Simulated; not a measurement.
# Cl3FH2O2W: a short trajectory

What does Cl3FH2O2W do in its first 20 fs at constant energy, with the temperature set to 700 K?

Program: an electronic-structure code, Gaussian basis. Level of theory: PBE/def2-SVP with D3(BJ) with three-body dispersion. These are calculated values, not measurements.

### 1 The relaxed structure

An earlier PBE0-D4 in a triple-zeta def2 set relaxation fixed the geometry. W takes the def2 core potential; no spin-orbit term is included.

SMILES `[OH][W]([OH])([F])([Cl])([Cl])[Cl]`, 9 atoms, charge 0, spin multiplicity 1.

Atoms are counted from 1 here; the program's logs count them from 0.

Bond lengths: O1–W2 1.850 Å, O1–H8 0.961 Å, W2–O3 1.850 Å, W2–F4 1.901 Å, W2–Cl5 2.316 Å, W2–Cl6 2.271 Å, W2–Cl7 2.314 Å, O3–H9 0.961 Å. Angles: W2–O1–H8 129.9°, O1–W2–O3 164.9°, O1–W2–F4 82.4°, O1–W2–Cl5 89.9°, O1–W2–Cl6 97.6°, O1–W2–Cl7 90.2°, O3–W2–F4 82.4°, O3–W2–Cl5 89.9°, O3–W2–Cl6 97.6°, O3–W2–Cl7 90.2°, F4–W2–Cl5 90.4°, F4–W2–Cl6 180.0°, F4–W2–Cl7 90.4°, Cl5–W2–Cl6 89.6°, Cl5–W2–Cl7 179.3°, Cl6–W2–Cl7 89.6°, W2–O3–H9 129.9°.

### 2 Dynamics

Input file in.yaml:

```yaml
crystal:
  periodic: [false, false, false]
  atoms:
    - {symbol: O, position_ang: [-1.678766, -0.719263, 0.162934]}
    - {symbol: W, position_ang: [-0.046595, 0.150822, 0.186605]}
    - {symbol: O, position_ang: [1.679621, 0.717927, -0.160022]}
    - {symbol: F, position_ang: [0.332925, -1.055144, -1.232849]}
    - {symbol: Cl, position_ang: [-0.856572, 1.702926, -1.329635]}
    - {symbol: Cl, position_ang: [-0.500331, 1.592054, 1.882420]}
    - {symbol: Cl, position_ang: [0.756667, -1.380840, 1.723708]}
    - {symbol: H, position_ang: [-1.993142, -1.424168, -0.409876]}
    - {symbol: H, position_ang: [2.306174, 0.415687, -0.823286]}
basis:
  gaussian: {orbitals: def2-SVP}
hamiltonian: {xc: {name: PBE}, dispersion: d3bjatm}
md: {timestep: 1 fs, n_steps: 20, ensemble: nve, temperature: 700, initial_velocities: maxwell_boltzmann, seed: 898}
```

Run with:

```
$ dft run in.yaml --threads 4 --pin off --events-out ev --progress --plain --max-ram 11315MiB
```

Log:

```text
Functional definition: PBE
  name "PBE"
  cite "Perdew, Burke & Ernzerhof, Phys. Rev. Lett. 77, 3865 (1996) doi:10.1103/PhysRevLett.77.3865"
  parent pbe
  parameter kappa = 0.804
  parameter beta = 0.06672455060314922
  exchange = pbe_x(kappa = kappa, mu = beta*pi^2/3)
  correlation = pbe_c(beta = beta)
1442 factors; their error is unknown
mean field evaluation 1: about -46191.3286 eV, gradient 9.0e1 eV
mean field evaluation 2: about -45928.3995 eV, gradient 3.1e2 eV
mean field evaluation 4: about -46202.2605 eV, gradient 4.4e1 eV
mean field evaluation 8: about -46206.3180 eV, gradient 4.7e-1 eV
mean field evaluation 16: about -46206.2421 eV, gradient 3.0e-3 eV
mean field -46206.24210018 eV, -1698.0480774657 hartree, gradient 1.8e-5 eV, S^2 0.000000; 0 other end points of the search recorded, 0 dependent functions left out
the calculation of the forces begins
reference -46206.24217224 eV, -1698.0480801139 hartree; 46, 46 occupied and 92, 92 virtual orbitals, 1442 factors
md step     0: t =     0.00 fs  T =   700.0 K  F+E_penalty+E_count = -46206.58052325 eV  E_kin = 0.633374 eV  conserved = -46205.94714925 eV  (34 SCF iters)
these checks for a lower state are left out or cut short: starts, cluster_reference, orbital_swaps, neighbouring_geometries, increment
1442 factors; their error is unknown
mean field -46206.21404227 eV, -1698.0470463567 hartree, gradient 1.3e-5 eV, S^2 0.000000; 0 other end points of the search recorded, 0 dependent functions left out
the calculation of the forces begins
reference -46206.21411433 eV, -1698.0470490047 hartree; 46, 46 occupied and 92, 92 virtual orbitals, 1442 factors
md step     1: t =     1.00 fs  T =   673.4 K  F+E_penalty+E_count = -46206.55231074 eV  E_kin = 0.609329 eV  conserved = -46205.94298182 eV  (34 SCF iters, 15 dispersion substeps)
these checks for a lower state are left out or cut short: starts, cluster_reference, orbital_swaps, neighbouring_geometries, increment
1442 factors; their error is unknown
mean field evaluation 32: about -46206.2676 eV, gradient 5.9e-2 eV
mean field -46206.18961049 eV, -1698.0461485053 hartree, gradient 1.4e-5 eV, S^2 0.000000; 0 other end points of the search recorded, 0 dependent functions left out
the calculation of the forces begins
reference -46206.18968251 eV, -1698.0461511519 hartree; 46, 46 occupied and 92, 92 virtual orbitals, 1442 factors
md step     2: t =     2.00 fs  T =   648.1 K  F+E_penalty+E_count = -46206.52753659 eV  E_kin = 0.586420 eV  conserved = -46205.94111623 eV  (34 SCF iters, 15 dispersion substeps)
these checks for a lower state are left out or cut short: starts, cluster_reference, orbital_swaps, neighbouring_geometries, increment
1442 factors; their error is unknown
mean field -46206.19527451 eV, -1698.0463566542 hartree, gradient 1.6e-5 eV, S^2 0.000000; 0 other end points of the search recorded, 0 dependent functions left out
the calculation of the forces begins
reference -46206.19534649 eV, -1698.0463592993 hartree; 46, 46 occupied and 92, 92 virtual orbitals, 1442 factors
md step     3: t =     3.00 fs  T =   650.1 K  F+E_penalty+E_count = -46206.53274011 eV  E_kin = 0.588267 eV  conserved = -46205.94447312 eV  (34 SCF iters, 15 dispersion substeps)
these checks for a lower state are left out or cut short: starts, cluster_reference, orbital_swaps, neighbouring_geometries, increment
1442 factors; their error is unknown
mean field -46206.18821436 eV, -1698.0460971985 hartree, gradient 1.7e-5 eV, S^2 0.000000; 0 other end points of the search recorded, 0 dependent functions left out
the calculation of the forces begins
reference -46206.18828631 eV, -1698.0460998427 hartree; 46, 46 occupied and 92, 92 virtual orbitals, 1442 factors
md step     4: t =     4.00 fs  T =   641.2 K  F+E_penalty+E_count = -46206.52523829 eV  E_kin = 0.580175 eV  conserved = -46205.94506309 eV  (34 SCF iters, 15 dispersion substeps)
these checks for a lower state are left out or cut short: starts, cluster_reference, orbital_swaps, neighbouring_geometries, increment
1442 factors; their error is unknown
mean field -46206.15543567 eV, -1698.0448926038 hartree, gradient 1.6e-5 eV, S^2 0.000000; 0 other end points of the search recorded, 0 dependent functions left out
the calculation of the forces begins
reference -46206.15550763 eV, -1698.0448952484 hartree; 46, 46 occupied and 92, 92 virtual orbitals, 1442 factors
md step     5: t =     5.00 fs  T =   606.0 K  F+E_penalty+E_count = -46206.49214753 eV  E_kin = 0.548331 eV  conserved = -46205.94381639 eV  (34 SCF iters, 15 dispersion substeps)
these checks for a lower state are left out or cut short: starts, cluster_reference, orbital_swaps, neighbouring_geometries, increment
1442 factors; their error is unknown
mean field evaluation 64: about -46206.1156 eV, gradient 1.4e-5 eV
mean field -46206.11563265 eV, -1698.0434298698 hartree, gradient 1.4e-5 eV, S^2 0.000000; 0 other end points of the search recorded, 0 dependent functions left out
the calculation of the forces begins
reference -46206.11570465 eV, -1698.0434325159 hartree; 46, 46 occupied and 92, 92 virtual orbitals, 1442 factors
md step     6: t =     6.00 fs  T =   563.7 K  F+E_penalty+E_count = -46206.45216735 eV  E_kin = 0.510015 eV  conserved = -46205.94215227 eV  (34 SCF iters, 15 dispersion substeps)
these checks for a lower state are left out or cut short: starts, cluster_reference, orbital_swaps, neighbouring_geometries, increment
1442 factors; their error is unknown
mean field -46206.09556552 eV, -1698.0426924165 hartree, gradient 2.5e-5 eV, S^2 0.000000; 0 other end points of the search recorded, 0 dependent functions left out
the calculation of the forces begins
reference -46206.09563758 eV, -1698.0426950647 hartree; 46, 46 occupied and 92, 92 virtual orbitals, 1442 factors
md step     7: t =     7.00 fs  T =   542.2 K  F+E_penalty+E_count = -46206.43197288 eV  E_kin = 0.490596 eV  conserved = -46205.94137652 eV  (33 SCF iters, 15 dispersion substeps)
these checks for a lower state are left out or cut short: starts, cluster_reference, orbital_swaps, neighbouring_geometries, increment
1442 factors; their error is unknown
mean field -46206.10207594 eV, -1698.0429316699 hartree, gradient 2.3e-5 eV, S^2 0.000000; 0 other end points of the search recorded, 0 dependent functions left out
the calculation of the forces begins
reference -46206.10214804 eV, -1698.0429343197 hartree; 46, 46 occupied and 92, 92 virtual orbitals, 1442 factors
md step     8: t =     8.00 fs  T =   545.2 K  F+E_penalty+E_count = -46206.43830648 eV  E_kin = 0.493306 eV  conserved = -46205.94500084 eV  (33 SCF iters, 15 dispersion substeps)
these checks for a lower state are left out or cut short: starts, cluster_reference, orbital_swaps, neighbouring_geometries, increment
1442 factors; their error is unknown
mean field -46206.08556152 eV, -1698.0423247763 hartree, gradient 2.3e-5 eV, S^2 0.000000; 0 other end points of the search recorded, 0 dependent functions left out
the calculation of the forces begins
reference -46206.08563363 eV, -1698.0423274263 hartree; 46, 46 occupied and 92, 92 virtual orbitals, 1442 factors
md step     9: t =     9.00 fs  T =   525.0 K  F+E_penalty+E_count = -46206.42149709 eV  E_kin = 0.475050 eV  conserved = -46205.94644713 eV  (33 SCF iters, 15 dispersion substeps)
these checks for a lower state are left out or cut short: starts, cluster_reference, orbital_swaps, neighbouring_geometries, increment
1442 factors; their error is unknown
mean field -46206.03044445 eV, -1698.0402992613 hartree, gradient 2.1e-5 eV, S^2 0.000000; 0 other end points of the search recorded, 0 dependent functions left out
the calculation of the forces begins
reference -46206.03051654 eV, -1698.0403019104 hartree; 46, 46 occupied and 92, 92 virtual orbitals, 1442 factors
md step    10: t =    10.00 fs  T =   469.3 K  F+E_penalty+E_count = -46206.36592825 eV  E_kin = 0.424588 eV  conserved = -46205.94134000 eV  (33 SCF iters, 15 dispersion substeps)
these checks for a lower state are left out or cut short: starts, cluster_reference, orbital_swaps, neighbouring_geometries, increment
1442 factors; their error is unknown
mean field evaluation 96: about -46206.0021 eV, gradient 1.5e-1 eV
mean field -46206.00213301 eV, -1698.0392588349 hartree, gradient 1.9e-5 eV, S^2 0.000000; 0 other end points of the search recorded, 0 dependent functions left out
the calculation of the forces begins
reference -46206.00220507 eV, -1698.0392614833 hartree; 46, 46 occupied and 92, 92 virtual orbitals, 1442 factors
md step    11: t =    11.00 fs  T =   437.4 K  F+E_penalty+E_count = -46206.33701468 eV  E_kin = 0.395768 eV  conserved = -46205.94124694 eV  (33 SCF iters, 15 dispersion substeps)
these checks for a lower state are left out or cut short: starts, cluster_reference, orbital_swaps, neighbouring_geometries, increment
1442 factors; their error is unknown
mean field -46206.00510906 eV, -1698.0393682027 hartree, gradient 1.8e-5 eV, S^2 0.000000; 0 other end points of the search recorded, 0 dependent functions left out
the calculation of the forces begins
reference -46206.00518112 eV, -1698.0393708510 hartree; 46, 46 occupied and 92, 92 virtual orbitals, 1442 factors
md step    12: t =    12.00 fs  T =   436.3 K  F+E_penalty+E_count = -46206.33932914 eV  E_kin = 0.394737 eV  conserved = -46205.94459204 eV  (34 SCF iters, 15 dispersion substeps)
these checks for a lower state are left out or cut short: starts, cluster_reference, orbital_swaps, neighbouring_geometries, increment
1442 factors; their error is unknown
mean field -46205.99276373 eV, -1698.0389145204 hartree, gradient 1.8e-5 eV, S^2 0.000000; 0 other end points of the search recorded, 0 dependent functions left out
the calculation of the forces begins
reference -46205.99283581 eV, -1698.0389171694 hartree; 46, 46 occupied and 92, 92 virtual orbitals, 1442 factors
md step    13: t =    13.00 fs  T =   422.0 K  F+E_penalty+E_count = -46206.32640473 eV  E_kin = 0.381807 eV  conserved = -46205.94459806 eV  (34 SCF iters, 15 dispersion substeps)
these checks for a lower state are left out or cut short: starts, cluster_reference, orbital_swaps, neighbouring_geometries, increment
1442 factors; their error is unknown
mean field -46205.95956738 eV, -1698.0376945771 hartree, gradient 1.7e-5 eV, S^2 0.000000; 0 other end points of the search recorded, 0 dependent functions left out
the calculation of the forces begins
reference -46205.95963952 eV, -1698.0376972280 hartree; 46, 46 occupied and 92, 92 virtual orbitals, 1442 factors
md step    14: t =    14.00 fs  T =   386.3 K  F+E_penalty+E_count = -46206.29280347 eV  E_kin = 0.349536 eV  conserved = -46205.94326797 eV  (34 SCF iters, 15 dispersion substeps)
these checks for a lower state are left out or cut short: starts, cluster_reference, orbital_swaps, neighbouring_geometries, increment
1442 factors; their error is unknown
mean field evaluation 128: about -46205.9268 eV, gradient 1.8e-5 eV
mean field -46205.92684507 eV, -1698.0364920540 hartree, gradient 1.8e-5 eV, S^2 0.000000; 0 other end points of the search recorded, 0 dependent functions left out
the calculation of the forces begins
reference -46205.92691728 eV, -1698.0364947079 hartree; 46, 46 occupied and 92, 92 virtual orbitals, 1442 factors
md step    15: t =    15.00 fs  T =   351.8 K  F+E_penalty+E_count = -46206.25983069 eV  E_kin = 0.318360 eV  conserved = -46205.94147052 eV  (35 SCF iters, 15 dispersion substeps)
these checks for a lower state are left out or cut short: starts, cluster_reference, orbital_swaps, neighbouring_geometries, increment
1442 factors; their error is unknown
mean field -46205.92209136 eV, -1698.0363173586 hartree, gradient 1.8e-5 eV, S^2 0.000000; 0 other end points of the search recorded, 0 dependent functions left out
the calculation of the forces begins
reference -46205.92216367 eV, -1698.0363200158 hartree; 46, 46 occupied and 92, 92 virtual orbitals, 1442 factors
md step    16: t =    16.00 fs  T =   346.2 K  F+E_penalty+E_count = -46206.25488883 eV  E_kin = 0.313254 eV  conserved = -46205.94163523 eV  (35 SCF iters, 15 dispersion substeps)
these checks for a lower state are left out or cut short: starts, cluster_reference, orbital_swaps, neighbouring_geometries, increment
1442 factors; their error is unknown
mean field -46205.93914844 eV, -1698.0369441948 hartree, gradient 2.1e-5 eV, S^2 0.000000; 0 other end points of the search recorded, 0 dependent functions left out
the calculation of the forces begins
reference -46205.93922082 eV, -1698.0369468548 hartree; 46, 46 occupied and 92, 92 virtual orbitals, 1442 factors
md step    17: t =    17.00 fs  T =   360.1 K  F+E_penalty+E_count = -46206.27173175 eV  E_kin = 0.325848 eV  conserved = -46205.94588412 eV  (34 SCF iters, 15 dispersion substeps)
these checks for a lower state are left out or cut short: starts, cluster_reference, orbital_swaps, neighbouring_geometries, increment
1442 factors; their error is unknown
mean field -46205.92262831 eV, -1698.0363370911 hartree, gradient 2.1e-5 eV, S^2 0.000000; 0 other end points of the search recorded, 0 dependent functions left out
the calculation of the forces begins
reference -46205.92270074 eV, -1698.0363397527 hartree; 46, 46 occupied and 92, 92 virtual orbitals, 1442 factors
md step    18: t =    18.00 fs  T =   341.9 K  F+E_penalty+E_count = -46206.25491378 eV  E_kin = 0.309390 eV  conserved = -46205.94552335 eV  (33 SCF iters, 15 dispersion substeps)
these checks for a lower state are left out or cut short: starts, cluster_reference, orbital_swaps, neighbouring_geometries, increment
1442 factors; their error is unknown
mean field -46205.88034212 eV, -1698.0347831021 hartree, gradient 1.9e-5 eV, S^2 0.000000; 0 other end points of the search recorded, 0 dependent functions left out
the calculation of the forces begins
reference -46205.88041456 eV, -1698.0347857644 hartree; 46, 46 occupied and 92, 92 virtual orbitals, 1442 factors
md step    19: t =    19.00 fs  T =   300.3 K  F+E_penalty+E_count = -46206.21221097 eV  E_kin = 0.271694 eV  conserved = -46205.94051747 eV  (34 SCF iters, 15 dispersion substeps)
these checks for a lower state are left out or cut short: starts, cluster_reference, orbital_swaps, neighbouring_geometries, increment
1442 factors; their error is unknown
mean field evaluation 160: about -46205.8767 eV, gradient 5.0e-5 eV
mean field -46205.87671795 eV, -1698.0346499164 hartree, gradient 1.7e-5 eV, S^2 0.000000; 0 other end points of the search recorded, 0 dependent functions left out
the calculation of the forces begins
reference -46205.87679039 eV, -1698.0346525786 hartree; 46, 46 occupied and 92, 92 virtual orbitals, 1442 factors
1442 factors; their error is unknown
mean field -46205.87671795 eV, -1698.0346499164 hartree, gradient 1.7e-5 eV, S^2 0.000000; 1 other end points of the search recorded, 0 dependent functions left out
the calculation of the forces begins
reference -46205.87679039 eV, -1698.0346525786 hartree; 46, 46 occupied and 92, 92 virtual orbitals, 1442 factors
md step    20: t =    20.00 fs  T =   294.0 K  F+E_penalty+E_count = -46206.20806612 eV  E_kin = 0.265985 eV  conserved = -46205.94208083 eV  (35 SCF iters, 15 dispersion substeps)
Total energy: -46206.20813857 eV, -1698.0468293995 hartree
Atom 0 at    -1.816899    -0.609075     0.124449 Å, force     1.566908     1.148500     0.671579 eV/Å
Atom 1 at    -0.051872     0.123536     0.178142 Å, force     1.266471     0.215008    -0.971418 eV/Å
Atom 2 at     1.804166     0.714076    -0.079838 Å, force    -0.858657    -0.070450    -0.939969 eV/Å
Atom 3 at     0.372113    -0.938201    -1.345360 Å, force    -0.196557    -0.407377     0.135121 eV/Å
Atom 4 at    -0.914617     1.735111    -1.332655 Å, force     0.405363    -0.099425     0.195439 eV/Å
Atom 5 at    -0.465593     1.565413     1.841694 Å, force    -0.208743     0.857526     0.805258 eV/Å
Atom 6 at     0.794721    -1.361979     1.844045 Å, force    -0.505561     0.040374    -0.730493 eV/Å
Atom 7 at    -2.125446    -1.494748    -0.000813 Å, force    -0.582330    -1.494673    -0.378408 eV/Å
Atom 8 at     2.359436     0.712549    -0.923769 Å, force    -0.886893    -0.189484     1.212893 eV/Å
Dipole moment:    -0.004350    -0.257615    -0.145503 e Å
```

Run time: 51 s. Hardware: 4 threads of Arm Neoverse V2, shared host.

### 3 Frames and traces

Step by step, with energies from the first frame:

| time (fs) | T (K) | potential (meV) | conserved (meV) | W2–O3 (Å) |
| --- | --- | --- | --- | --- |
| 0.0 | 700 | 0.0 | 0.00 | 1.850 |
| 1.0 | 673 | 28.2 | 4.17 | 1.858 |
| 2.0 | 648 | 53.0 | 6.03 | 1.867 |
| 3.0 | 650 | 47.8 | 2.68 | 1.876 |
| 4.0 | 641 | 55.3 | 2.09 | 1.887 |
| 5.0 | 606 | 88.4 | 3.33 | 1.897 |
| 6.0 | 564 | 128.4 | 5.00 | 1.908 |
| 7.0 | 542 | 148.5 | 5.77 | 1.918 |
| 8.0 | 545 | 142.2 | 2.15 | 1.927 |
| 9.0 | 525 | 159.0 | 0.70 | 1.935 |
| 10.0 | 469 | 214.6 | 5.81 | 1.941 |
| 11.0 | 437 | 243.5 | 5.90 | 1.948 |
| 12.0 | 436 | 241.2 | 2.56 | 1.953 |
| 13.0 | 422 | 254.1 | 2.55 | 1.959 |
| 14.0 | 386 | 287.7 | 3.88 | 1.964 |
| 15.0 | 352 | 320.7 | 5.68 | 1.968 |
| 16.0 | 346 | 325.6 | 5.51 | 1.970 |
| 17.0 | 360 | 308.8 | 1.26 | 1.971 |
| 18.0 | 342 | 325.6 | 1.63 | 1.970 |
| 19.0 | 300 | 368.3 | 6.63 | 1.968 |
| 20.0 | 294 | 372.5 | 5.07 | 1.965 |

Positions (Å) and forces (eV/Å) at 20.0 fs:

```xyz
9

O    -1.817   -0.609    0.124    1.567    1.149    0.672
W    -0.052    0.124    0.178    1.266    0.215   -0.971
O     1.804    0.714   -0.080   -0.859   -0.070   -0.940
F     0.372   -0.938   -1.345   -0.197   -0.407    0.135
Cl   -0.915    1.735   -1.333    0.405   -0.099    0.195
Cl   -0.466    1.565    1.842   -0.209    0.858    0.805
Cl    0.795   -1.362    1.844   -0.506    0.040   -0.730
H    -2.125   -1.495   -0.001   -0.582   -1.495   -0.378
H     2.359    0.713   -0.924   -0.887   -0.189    1.213
```

### 4 Results

| quantity | value |
| --- | --- |
| length | 20 steps of 1.0 fs |
| temperature, first and last frame | 700, 294 K |
| temperature, second half | mean 377 K, from 294 to 469 K |
| swing of the potential | 372 meV |
| largest change of the conserved energy | 6.63 meV |
| range of W2–O3 | 1.850 to 1.971 Å |

**Reading.** The conserved energy moves by 6.63 meV, 1.8 % of the potential's swing, so the step is short enough for this stretch. W2–O3 swings most, by 0.12 Å; no bond breaks. A run of 20 fs gives no averages.
